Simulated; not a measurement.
# Hf2Si3N: from a guess to a relaxed structure, part 3 of 3

Aim: relax a trial structure of Hf2Si3N and see where it ends.

DFT PBE, scalar-relativistic, plane waves, PAW.

## (4) Final relaxation

The end of the coarse run is made exact in the group found at a tolerance of 0.06 Å and reduced to its primitive cell.

Input file input.yaml:

```yaml
crystal:
  lattice:
    - [2.6215515743, -6.4080371777, 0.0]
    - [2.6215515743, 6.4080371777, 0.0]
    - [0.0, 0.0, 2.8337396352]
  atoms:
    - { symbol: Hf, position: [0.6877380975, 0.3122619025, 0.5] }
    - { symbol: Hf, position: [0.3122619025, 0.6877380975, 0.5] }
    - { symbol: Si, position: [0.1037707241, 0.8962292759, 0.5] }
    - { symbol: Si, position: [0.8962292759, 0.1037707241, 0.5] }
    - { symbol: Si, position: [0.5, 0.5, 0.0] }
    - { symbol: "N", position: [0.0, 0.0, 0.0] }
basis:
  ecutwfc: 420
kpoints:
  mp_grid: { grid: [8, 8, 14] }
hamiltonian:
  xc: pbe
scf:
  occupations: { method: gaussian, width: 0.1 }
output:
  forces: true
  stress: true
  eigenvalues: true
  write_density: true
  write_potential: true
  elf: true
  volumetric_format: npy
relax:
  adjacent_minimum: "off"
  f_tol: 0.01
  max_steps: 80
  cell: { stress_tol: 0.05 }
```

Run with:

```sh
$ dft run input.yaml --threads 1 --pin off --max-ram 2560MiB --backend cpu --events-out ev --progress --plain --runs-dir out
```

Log:

```text
Warning: RAYON_NUM_THREADS=1 ignored (pool sized by the plan → 1); use --threads N
Engine: dft, x86_64-unknown-linux-gnu
Pseudopotentials: kind: paw
Pseudopotential: Hf, paw, valence charge 26, recommended cutoff 420 eV (normal), Hf.paw
Pseudopotential: Si, paw, valence charge 4, recommended cutoff 420 eV (normal), Si.paw
Pseudopotential: N, paw, valence charge 5, recommended cutoff 420 eV (normal), N.paw
Functional definition: PBE
  parameter kappa = 0.804
  parameter beta = 0.06672455060314922
  exchange = pbe_x(kappa = kappa, mu = beta*pi^2/3)
  correlation = pbe_c(beta = beta)
Crystal: 6 atoms, lattice volume = 95.208 Å³
Basis set: ecut = 420 eV, 1853 PW (Γ), exchange–correlation on 96×96×40 points (8 copies of the dense FFT grid, shifted against one another)
Bands: 42, of which v1, the nominal top of the filled ones, is band 35 counted from 1 (34 counted from 0)
Symmetry: 8 space group operations
Space group: Cmmm (ITA 65), of the structure as read, at distance tolerance 4.6e-5 Å
k-points: 168 of 896
Non-local potential: Hf, projectors of the file, l = 0: 3, l = 1: 2, l = 2: 2, l = 3: 3
Non-local potential: Si, projectors of the file, l = 0: 2, l = 1: 2, l = 2: 2
Non-local potential: N, projectors of the file, l = 0: 2, l = 1: 2, l = 2: 1
PAW form: soft (Blöchl's): semilocal exchange-correlation on the pseudo side does not see the compensation charge
PAW one-centre angular grid: Hf, 590 points (default); XC on 64 Gauss nodes
PAW one-centre angular grid: Si, 110 points (default); XC on 64 Gauss nodes
PAW one-centre angular grid: N, 110 points (default); XC on 64 Gauss nodes
Initial density: superposition of atomic densities (neutral atoms: chi_scale 0, normalization atom), corrected by the library's trained network
Initial wavefunctions: pseudopotential atomic-orbital guess
Functional: x = pbe(κ = 0.804, μ = 0.2195149727645171), c = pbe(β = 0.06672455060314922)
SCF iter   1: F=—  HF=-33733.636966 eV  |F-HF|=—  |Δ(HF+E_count)|=         —  Δρ=7.62e-3  dr2=1.11e-1  ethr=1.77e-3  ⟨swp⟩=6.1  Hψ=28348  notcnv=0
preconditioner: auto → Kerker (q_TF=auto, 2.586 Å⁻¹)  [metal: Δε(μ)=0.000 eV  Ē_g=14.986 eV  σ=0.100 eV  W_gap=0.00  n_scr=28 (ndim 8)  ℏωp=30.7 eV  f_vac=0.000  D(μ)=3.46/eV (n_scr^D=20)]
SCF iter   2: F=—  HF=-33733.621462 eV  |F-HF|=—  |Δ(HF+E_count)|=   1.55e-2  Δρ=4.51e-3  dr2=4.17e-2  ethr=1.61e-4  ⟨swp⟩=1.0  Hψ=8400  notcnv=0
SCF iter   3: F=—  HF=-33733.612620 eV  |F-HF|=—  |Δ(HF+E_count)|=   8.84e-3  Δρ=8.24e-4  dr2=8.28e-4  ethr=6.05e-5  ⟨swp⟩=2.0  Hψ=8864  notcnv=0
SCF iter   4: F=—  HF=-33733.612494 eV  |F-HF|=—  |Δ(HF+E_count)|=   1.25e-4  Δρ=4.20e-4  dr2=1.34e-4  ethr=1.20e-6  ⟨swp⟩=2.0  Hψ=11748  notcnv=0
SCF iter   5: F=—  HF=-33733.612466 eV  |F-HF|=—  |Δ(HF+E_count)|=   2.88e-5  Δρ=1.44e-4  dr2=1.62e-5  ethr=1.94e-7  ⟨swp⟩=2.0  Hψ=11497  notcnv=0
SCF iter   6: F=—  HF=-33733.612508 eV  |F-HF|=—  |Δ(HF+E_count)|=   4.21e-5  Δρ=6.96e-5  dr2=6.48e-6  ethr=2.35e-8  ⟨swp⟩=2.0  Hψ=12356  notcnv=0  defer=131
SCF iter   7: F=—  HF=-33733.612507 eV  |F-HF|=—  |Δ(HF+E_count)|=   1.16e-6  Δρ=2.47e-5  dr2=7.61e-7  ethr=9.39e-9  ⟨swp⟩=3.0  Hψ=13294  notcnv=0  defer=131
SCF iter   8: F=-33733.612506 eV  HF=-33733.612507 eV  |F-HF|=3.29e-8  |Δ(HF+E_count)|=   1.10e-7  Δρ=5.21e-6  dr2=4.70e-8  ethr=1.45e-10  ⟨swp⟩=11.1  Hψ=52876  notcnv=0
SCF 1 converged in 8 iterations: F = -33733.612506 eV  dr2 = 4.70e-8
relax step   1: F+E_penalty+E_count = -33733.61250647 eV  Δ(F+E_penalty+E_count) = +0.000e0 eV  max|allowed force component| = 8.953e-2 eV/Å  Δτ_max = 0.0000 Å  P = +0.040 GPa  Ω = 95.208 Å³  (8 SCF iters, dr2 threshold 1.00e-7 eV, accepted)
Crystal: 6 atoms, lattice volume = 95.463 Å³
Basis set: ecut = 420 eV, 1869 PW (Γ), exchange–correlation on 96×96×40 points (8 copies of the dense FFT grid, shifted against one another)
Initial density: handed on by an earlier stage of this run
Initial wavefunctions: those handed on with the density
iter 1 solved again at ethr=1.64e-5 eV; its pass at ethr=3.10e-3 eV (dr2=1.13e-2 eV) is discarded
SCF iter   1: F=—  HF=-33733.615914 eV  |F-HF|=—  |Δ(HF+E_count)|=         —  Δρ=1.91e-3  dr2=1.16e-2  ethr=1.64e-5  ⟨swp⟩=2.1  Hψ=31772  notcnv=0
preconditioner: auto → Kerker (q_TF=auto, 2.585 Å⁻¹)  [metal: Δε(μ)=0.010 eV  Ē_g=14.951 eV  σ=0.100 eV  W_gap=0.06  n_scr=32 (ndim 8)  ℏωp=30.6 eV  f_vac=0.000  D(μ)=3.34/eV (n_scr^D=20)]
SCF iter   2: F=—  HF=-33733.614505 eV  |F-HF|=—  |Δ(HF+E_count)|=   1.41e-3  Δρ=1.12e-3  dr2=3.50e-3  ethr=1.64e-5  ⟨swp⟩=1.1  Hψ=7081  notcnv=0
SCF iter   3: F=—  HF=-33733.613856 eV  |F-HF|=—  |Δ(HF+E_count)|=   6.49e-4  Δρ=5.63e-4  dr2=6.14e-4  ethr=5.07e-6  ⟨swp⟩=2.2  Hψ=9150  notcnv=0
SCF iter   4: F=—  HF=-33733.613729 eV  |F-HF|=—  |Δ(HF+E_count)|=   1.27e-4  Δρ=1.47e-4  dr2=3.08e-5  ethr=8.90e-7  ⟨swp⟩=2.0  Hψ=11320  notcnv=0
SCF iter   5: F=—  HF=-33733.613771 eV  |F-HF|=—  |Δ(HF+E_count)|=   4.11e-5  Δρ=7.30e-5  dr2=5.31e-6  ethr=4.47e-8  ⟨swp⟩=2.0  Hψ=11384  notcnv=0
SCF iter   6: F=—  HF=-33733.613769 eV  |F-HF|=—  |Δ(HF+E_count)|=   2.01e-6  Δρ=2.71e-5  dr2=1.05e-6  ethr=7.70e-9  ⟨swp⟩=2.0  Hψ=11312  notcnv=0
SCF iter   7: F=-33733.613768 eV  HF=-33733.613768 eV  |F-HF|=2.22e-7  |Δ(HF+E_count)|=   1.33e-7  Δρ=8.63e-6  dr2=2.27e-7  ethr=8.70e-10  ⟨swp⟩=10.4  Hψ=57760  notcnv=0
SCF 2 converged in 7 iterations: F = -33733.613768 eV  dr2 = 2.27e-7
  Residual-converged pass: ⟨swp⟩=1.0  Hψ=7732  notcnv=0  max |occ|·‖R‖ = 7.1e-9 eV (tolerance 1.0e-8 eV)  dr2=2.27e-7  dr2_onsite=5.58e-8  max |Δocc| = 2.8e-10
relax step   2: F+E_penalty+E_count = -33733.61376820 eV  Δ(F+E_penalty+E_count) = -1.262e-3 eV  max|allowed force component| = 6.862e-2 eV/Å  Δτ_max = 0.0092 Å  P = +0.092 GPa  Ω = 95.463 Å³  energy of the carried Pulay correction = -2.033e-4 eV  (7 SCF iters, dr2 threshold 6.00e-7 eV, accepted)
Crystal: 6 atoms, lattice volume = 95.458 Å³
Basis set: ecut = 420 eV, 1861 PW (Γ), exchange–correlation on 96×96×40 points (8 copies of the dense FFT grid, shifted against one another)
iter 1 solved again at ethr=4.58e-6 eV; its pass at ethr=3.10e-3 eV (dr2=3.16e-3 eV) is discarded
SCF iter   1: F=—  HF=-33733.615483 eV  |F-HF|=—  |Δ(HF+E_count)|=         —  Δρ=9.33e-4  dr2=3.24e-3  ethr=4.58e-6  ⟨swp⟩=2.0  Hψ=26490  notcnv=0
preconditioner: auto → Kerker (q_TF=auto, 2.585 Å⁻¹)  [metal: Δε(μ)=0.008 eV  Ē_g=11.009 eV  σ=0.100 eV  W_gap=0.04  n_scr=32 (ndim 8)  ℏωp=27.7 eV  f_vac=0.000  D(μ)=3.32/eV (n_scr^D=20)]
SCF iter   2: F=—  HF=-33733.615124 eV  |F-HF|=—  |Δ(HF+E_count)|=   3.59e-4  Δρ=5.50e-4  dr2=1.10e-3  ethr=4.58e-6  ⟨swp⟩=1.0  Hψ=7064  notcnv=0
SCF iter   3: F=—  HF=-33733.614931 eV  |F-HF|=—  |Δ(HF+E_count)|=   1.94e-4  Δρ=2.17e-4  dr2=8.59e-5  ethr=1.60e-6  ⟨swp⟩=2.0  Hψ=8291  notcnv=0
SCF iter   4: F=—  HF=-33733.614956 eV  |F-HF|=—  |Δ(HF+E_count)|=   2.56e-5  Δρ=7.25e-5  dr2=6.52e-6  ethr=1.25e-7  ⟨swp⟩=2.0  Hψ=11381  notcnv=0
SCF iter   5: F=—  HF=-33733.614954 eV  |F-HF|=—  |Δ(HF+E_count)|=   1.97e-6  Δρ=3.17e-5  dr2=1.09e-6  ethr=9.44e-9  ⟨swp⟩=2.0  Hψ=11397  notcnv=0
SCF iter   6: F=-33733.614954 eV  HF=-33733.614954 eV  |F-HF|=1.38e-7  |Δ(HF+E_count)|=   3.92e-7  Δρ=1.14e-5  dr2=2.35e-7  ethr=8.70e-10  ⟨swp⟩=9.9  Hψ=59028  notcnv=0
SCF 3 converged in 6 iterations: F = -33733.614954 eV  dr2 = 2.35e-7
relax step   3: F+E_penalty+E_count = -33733.61495381 eV  Δ(F+E_penalty+E_count) = -1.186e-3 eV  max|allowed force component| = 5.704e-3 eV/Å  Δτ_max = 0.0053 Å  P = -0.049 GPa  Ω = 95.458 Å³  energy of the carried Pulay correction = -1.996e-4 eV  (6 SCF iters, dr2 threshold 6.00e-7 eV, accepted)
Crystal: 6 atoms, lattice volume = 95.421 Å³
iter 1 solved again at ethr=1.66e-8 eV; its pass at ethr=3.10e-3 eV (dr2=1.14e-5 eV) is discarded
SCF iter   1: F=—  HF=-33733.614950 eV  |F-HF|=—  |Δ(HF+E_count)|=         —  Δρ=7.07e-5  dr2=1.10e-5  ethr=1.66e-8  ⟨swp⟩=2.0  Hψ=30562  notcnv=0
preconditioner: auto → Kerker (q_TF=auto, 2.585 Å⁻¹)  [metal: Δε(μ)=0.007 eV  Ē_g=11.009 eV  σ=0.100 eV  W_gap=0.04  n_scr=32 (ndim 8)  ℏωp=27.7 eV  f_vac=0.000  D(μ)=3.35/eV (n_scr^D=20)]
SCF iter   2: F=—  HF=-33733.614992 eV  |F-HF|=—  |Δ(HF+E_count)|=   4.26e-5  Δρ=3.78e-5  dr2=3.10e-6  ethr=1.60e-8  ⟨swp⟩=1.5  Hψ=7155  notcnv=0
SCF iter   3: F=—  HF=-33733.614992 eV  |F-HF|=—  |Δ(HF+E_count)|=   7.15e-7  Δρ=1.77e-5  dr2=6.47e-7  ethr=4.49e-9  ⟨swp⟩=2.0  Hψ=10398  notcnv=0
SCF iter   4: F=—  HF=-33733.614991 eV  |F-HF|=—  |Δ(HF+E_count)|=   1.20e-7  Δρ=5.74e-6  dr2=4.09e-8  ethr=9.38e-10  ⟨swp⟩=2.4  Hψ=10508  notcnv=0
SCF iter   5: F=—  HF=-33733.614991 eV  |F-HF|=—  |Δ(HF+E_count)|=   4.21e-9  Δρ=2.27e-6  dr2=4.83e-9  ethr=1.86e-11  ⟨swp⟩=8.8  Hψ=47931  notcnv=0
SCF iter   6: F=-33733.614991 eV  HF=-33733.614991 eV  |F-HF|=8.66e-10  |Δ(HF+E_count)|=   6.23e-9  Δρ=1.04e-6  dr2=1.27e-9  ethr=7.00e-12  ⟨swp⟩=7.0  Hψ=40495  notcnv=0
SCF 4 converged in 6 iterations: F = -33733.614991 eV  dr2 = 1.27e-9
relax step   4: F+E_penalty+E_count = -33733.61499138 eV  Δ(F+E_penalty+E_count) = -3.757e-5 eV  max|allowed force component| = 3.515e-3 eV/Å  Δτ_max = 0.0004 Å  P = -0.005 GPa  Ω = 95.421 Å³  energy of the carried Pulay correction = -1.701e-4 eV  (6 SCF iters, dr2 threshold 1.29e-8 eV, accepted)
Initial wavefunctions: pseudopotential atomic-orbital guess (no wavefunctions were taken with the density)
iter 1 solved again at ethr=2.73e-7 eV; its pass at ethr=3.10e-3 eV (dr2=1.88e-4 eV) is discarded
SCF iter   1: F=—  HF=-33733.615180 eV  |F-HF|=—  |Δ(HF+E_count)|=         —  Δρ=1.85e-5  dr2=3.88e-8  ethr=2.73e-7  ⟨swp⟩=2.9  Hψ=43660  notcnv=0
eigensolver tolerance schedule: the retry pair's looser diagonalisation over-reported the residual by 4847.46 of it (diagonalisation noise at 0.74 of the residual, at the tolerance the schedule requests for it); recorded, not acted on — ethr = c·dr2/N_el stays at c = 1.0e-1
preconditioner: auto → Kerker (q_TF=auto, 2.585 Å⁻¹)  [metal: Δε(μ)=0.006 eV  Ē_g=11.009 eV  σ=0.100 eV  W_gap=0.03  n_scr=32 (ndim 8)  ℏωp=27.7 eV  f_vac=0.000  D(μ)=3.35/eV (n_scr^D=20)]
SCF iter   2: F=—  HF=-33733.615224 eV  |F-HF|=—  |Δ(HF+E_count)|=   4.45e-5  Δρ=9.86e-6  dr2=1.09e-8  ethr=5.63e-11  ⟨swp⟩=2.9  Hψ=14538  notcnv=0
SCF iter   3: F=—  HF=-33733.615224 eV  |F-HF|=—  |Δ(HF+E_count)|=   5.01e-8  Δρ=3.46e-6  dr2=1.30e-9  ethr=1.58e-11  ⟨swp⟩=2.0  Hψ=11470  notcnv=0
SCF iter   4: F=—  HF=-33733.615224 eV  |F-HF|=—  |Δ(HF+E_count)|=   7.11e-9  Δρ=4.70e-7  dr2=8.85e-11  ethr=1.89e-12  ⟨swp⟩=2.0  Hψ=12881  notcnv=0
SCF iter   5: F=-33733.615224 eV  HF=-33733.615224 eV  |F-HF|=1.46e-11  |Δ(HF+E_count)|=  2.18e-11  Δρ=1.83e-7  dr2=2.00e-11  ethr=1.00e-12  ⟨swp⟩=6.4  Hψ=34147  notcnv=0
SCF 5 converged in 5 iterations: F = -33733.615224 eV  dr2 = 2.00e-11
relax step   5: F+E_penalty+E_count = -33733.61522411 eV  Δ(F+E_penalty+E_count) = -2.327e-4 eV  max|allowed force component| = 3.560e-3 eV/Å  Δτ_max = 0.0000 Å  P = -0.001 GPa  Ω = 95.421 Å³  stress off target by 2.79e-2 GPa  SCF on the basis re-selected at this cell (its energy is not comparable with the rows above)  (5 SCF iters)
basis re-selected at this cell: Δ(F+E_penalty+E_count) = -2.327e-4 eV, ΔP = +0.003 GPa vs the last step (what re-selecting the basis moved, of the pressure what is left beyond the Pulay correction that the steps carried, after the strain that the cell walked since its last selection, with what the two solves' SCF thresholds leave and, on support functions, any second-order correction that the steps lacked; it is no measure of the basis error at this ecutwfc). This SCF's stress stands 2.79e-2 GPa from its target on what of the cell is left free (relax.cell.stress_tol is 5.00e-2 GPa) and its largest allowed force component is 3.56e-3 eV/Å (relax.f_tol is 1.00e-2 eV/Å): within both
SCF converged after 5 iterations
Free energy (F): -33733.615224 eV
Harris-Foulkes:  -33733.615224 eV  (|F-HF|=1.46e-11)
Internal energy: -33733.598489 eV  (E = F + TS)
E sigma→0 (E₀):  -33733.606856 eV
Entropy (-TS):   -0.016735 eV (-2.789 meV/atom)
Fermi energy:    14.559120 eV
--- Per-component energies (eV) ---
  E_band       = -51.771850
  E_kinetic    = 1106.037690
  E_local      = -14075.169622  (includes V_loc(G=0)·N_el)
  E_nonlocal   = -2367.471589
  E_hartree    = 6609.989441
  E_xc         = -828.673076
  E_vxc        = -753.059275  (∫ρ·V_xc dr)
  E_paw        = -15520.169980  (= ΣΔE_a)
  E_vpaw       = 2817.911946  (= ΣTr[D̂ρ^β])
  E_aug_tail   = 0.000111  (compensation charges beyond the density's cutoff)
  E_ewald      = -8658.141463
  E_smearing   = -0.016735  (= −TS)
  E_closure    = -0.000000  (closes the sum)
  Σ components = -33733.615224   (vs F -33733.615224, Δ=0.00e0)
--- Forces (eV/Å), atoms counted from 1 ---
  atom   1  Hf     0.00000000    -0.00008096    -0.00000000
  atom   2  Hf     0.00000000     0.00008096     0.00000000
  atom   3  Si     0.00000000     0.00356014     0.00000000
  atom   4  Si     0.00000000    -0.00356014    -0.00000000
  atom   5  Si     0.00000000     0.00000000     0.00000000
  atom   6  N      0.00000000    -0.00000000     0.00000000
  max |Σ_I F_I| component: 4.34e-19 eV/Å
--- Stress (GPa, compression-positive) ---
        0.027880       0.000000       0.000000
        0.000000      -0.016396      -0.000000
        0.000000      -0.000000      -0.014700
  P = ⅓ Tr σ = -0.0011 GPa (-0.011 kbar)
--- Band table (eV; the first three rows and the last of 168) ---
  k-point 0: bands = ["-46.8656", "-46.8352", "-15.8024", "-15.7333", "-15.6291", "-15.3957", "-14.9533", "-14.9082", "-3.4485", "3.1670", "3.1684", "3.1714", "3.1740", "3.1786", "3.1905", "3.2061", "3.2081", "3.2097", "3.2166", "3.2213", "3.2215", "3.2697", "3.2849", "4.3671", "5.3642", "7.4131", "7.7054", "9.9388", "10.4229", "11.3504", "12.4156", "12.5768", "14.1660", "14.2612", "14.3981", "15.9024", "16.7648", "17.9703", "18.6050", "18.8585", "18.8643", "19.0095"]
  k-point 1: bands = ["-46.8616", "-46.8312", "-15.7952", "-15.7261", "-15.6223", "-15.3898", "-15.0150", "-14.9679", "-3.3837", "3.1690", "3.1702", "3.1745", "3.1772", "3.1791", "3.1935", "3.2043", "3.2067", "3.2083", "3.2170", "3.2201", "3.2216", "3.2627", "3.2780", "4.4455", "5.4475", "7.4882", "7.7663", "9.5002", "10.5013", "11.4284", "12.4587", "12.8298", "14.1788", "14.2924", "14.5719", "16.0942", "16.9186", "17.8575", "18.0277", "18.0653", "18.6473", "19.1796"]
  k-point 2: bands = ["-46.8502", "-46.8200", "-15.7749", "-15.7058", "-15.6030", "-15.3730", "-15.1848", "-15.1324", "-3.1929", "3.1702", "3.1795", "3.1802", "3.1839", "3.1862", "3.1996", "3.2022", "3.2029", "3.2045", "3.2169", "3.2182", "3.2220", "3.2443", "3.2598", "4.6787", "5.6714", "7.7113", "7.8462", "8.6376", "10.6784", "11.6456", "12.5740", "13.4573", "14.2013", "14.3812", "15.1066", "16.2485", "16.6335", "16.7514", "17.5481", "17.8822", "18.1912", "19.0315"]
  k-point 167: bands = ["-46.7833", "-46.7540", "-16.1044", "-16.0294", "-15.6545", "-15.5824", "-15.4908", "-15.2738", "-1.5521", "3.1587", "3.1651", "3.1767", "3.1799", "3.1846", "3.1849", "3.1853", "3.1985", "3.2144", "3.2225", "3.2376", "3.2412", "3.2475", "3.2603", "3.5813", "7.1595", "8.5275", "8.9979", "9.8446", "10.6845", "11.2123", "12.3522", "13.1280", "13.1573", "13.5371", "14.1856", "14.3789", "15.2022", "15.9722", "16.2090", "17.3070", "18.1034", "19.2688"]
--- Relaxed structure (4 steps of the walk, 4 accepted, 1 SCFs on fresh bases) ---
  F+E_penalty+E_count = -33733.61522411 eV   max|allowed force component| = 3.560e-3 eV/Å   (the final SCF, on the basis selected at the relaxed cell)
  cell:  # Å, volume = 95.4211 Å³
    - [2.636826285678624, -6.386697741707256, -8.133191524563217e-19]
    - [2.636826285678624, 6.386697741707256, -8.133191524563249e-19]
    - [-8.791491042849898e-19, -7.1712339508852576e-34, 2.833065932881276]
  atoms:
    - { symbol: Hf, position: [0.6876761098864851, 0.3123238901135149, 0.49999999999999994] }
    - { symbol: Hf, position: [0.3123238901135149, 0.6876761098864851, 0.49999999999999994] }
    - { symbol: Si, position: [0.10418283054222277, 0.8958171694577775, 0.49999999999999994] }
    - { symbol: Si, position: [0.8958171694577775, 0.10418283054222277, 0.49999999999999994] }
    - { symbol: Si, position: [0.5, 0.5, 0.0] }
    - { symbol: N, position: [3.48962860036645e-20, -3.4896286003664826e-20, -2.123882872459217e-36] }
```

It took 7.5 min on 1 thread of Intel Xeon at 2.50GHz (Skylake/Cascade Lake), shared host; peak memory 0.78 GiB.

The steps of the relaxation:

```
step  energy from step 1 (eV/cell)  largest force component (eV/Å)  pressure (GPa)  volume (Å³)
   1                        0.0000                          0.0895            0.04        95.21
   2                       -0.0013                          0.0686            0.09        95.46
   3                       -0.0024                          0.0057           -0.05        95.46
   4                       -0.0025                          0.0035            0.00        95.42
   5                       -0.0027                          0.0036            0.00        95.42
```

Step 1 is the start. Step 5 repeats the geometry before it on a plane-wave basis chosen anew for that cell, so its energy need not be comparable with the rows above.

Lengths and angles in the start's conventional setting:

|  | before | after | change |
| --- | --- | --- | --- |
| a (Å) | 5.243 | 5.274 | +0.6 % |
| b (Å) | 12.816 | 12.773 | -0.3 % |
| c (Å) | 2.834 | 2.833 | 0.0 % |
| volume (Å³/atom) | 15.87 | 15.90 | +0.2 % |
| shortest distance (Å) | 1.943 | 1.944 | 0.0 % |
| space group (0.01 Å) | Cmmm | Cmmm | same |

Forces and stress were held to the start's 8 operations: a distortion of lower symmetry was not tested.

The maps below are laid out on this run's own conventional cell (a, b, c = 5.274, 12.773, 2.833 Å).

Density in a lattice plane of the grid's cell (edges 12.77 and 2.83 Å, at 0.000 of the third edge), which holds Hf and Si and N.

Ten even steps from ' ' (0.05 e/Å³) to '@' (26.01 e/Å³):
```
                                                
              ----              ----            
            ..@@@@..          ..@@@@..          
              ----              ----            
                                                
..                                              
```
Columns run along the first of these edges and rows up along the second, over one cell in 24 and 6 even steps from the bottom left corner. Atoms in the plane (fractional): Hf at (0.31, 0.50), Hf at (0.69, 0.50), Si at (0.90, 0.50), Si at (0.10, 0.50), Si at (0.50, 1.00), N at (0.00, 0.00).

ELF in the same plane.

Values, 6 rows by 12 columns:
```
0.67 0.53 0.52 0.13 0.38 0.76 0.42 0.76 0.38 0.13 0.52 0.53
0.60 0.35 0.75 0.35 0.80 0.35 0.73 0.35 0.80 0.35 0.75 0.35
0.20 0.27 0.76 0.57 0.83 0.18 0.62 0.18 0.83 0.57 0.76 0.27
0.60 0.35 0.75 0.35 0.80 0.35 0.73 0.35 0.80 0.35 0.75 0.35
0.67 0.53 0.52 0.13 0.38 0.76 0.42 0.76 0.38 0.13 0.52 0.53
0.01 0.45 0.27 0.27 0.39 0.90 0.66 0.90 0.39 0.27 0.27 0.45
```
Columns run along the first of these edges and rows up along the second, over one cell in 12 and 6 even steps from the bottom left corner. Atoms in the plane (fractional): Hf at (0.31, 0.50), Hf at (0.69, 0.50), Si at (0.90, 0.50), Si at (0.10, 0.50), Si at (0.50, 1.00), N at (0.00, 0.00).

Both are smooth fields of the valence electrons: close to the nuclei they are not physical.

The highest ELF values outside the cores: 0.91 on the Si–Hf line, 1.0 Å from Si; 0.91 beside Si, off the lines to its neighbours, 1.0 Å from Si; 0.83 in the shell around N, 0.7 Å from N.

## (5) Summary of results

This closing draws on all 3 parts. Changes of volume or cell count from the first structure of part 1.

| quantity | value |
| --- | --- |
| symmetry at the end (tolerance 0.05 Å) | space group Cmmm (No. 65) |
| conventional cell | a = 5.274 Å, b = 12.773 Å, c = 2.833 Å, α = 90.00°, β = 90.00°, γ = 90.00° |
| volume | 15.90 Å³/atom |
| energy over the elements (uncorrected; H, N, O, F and Cl as molecules) | +0.09 eV/atom |
| gap on the mesh | none (metal) |

The space group Cmmm (No. 65) is kept, and the volume per atom grows by 7.3 % from the first guess. With a positive formation energy it can't be a ground state. No finished test with a distortion of lower symmetry is shown, so the end may be a saddle point. Spin-orbit coupling is left out for Hf. Spin polarisation is off in the runs that give these values; a magnetic solution could lie lower.
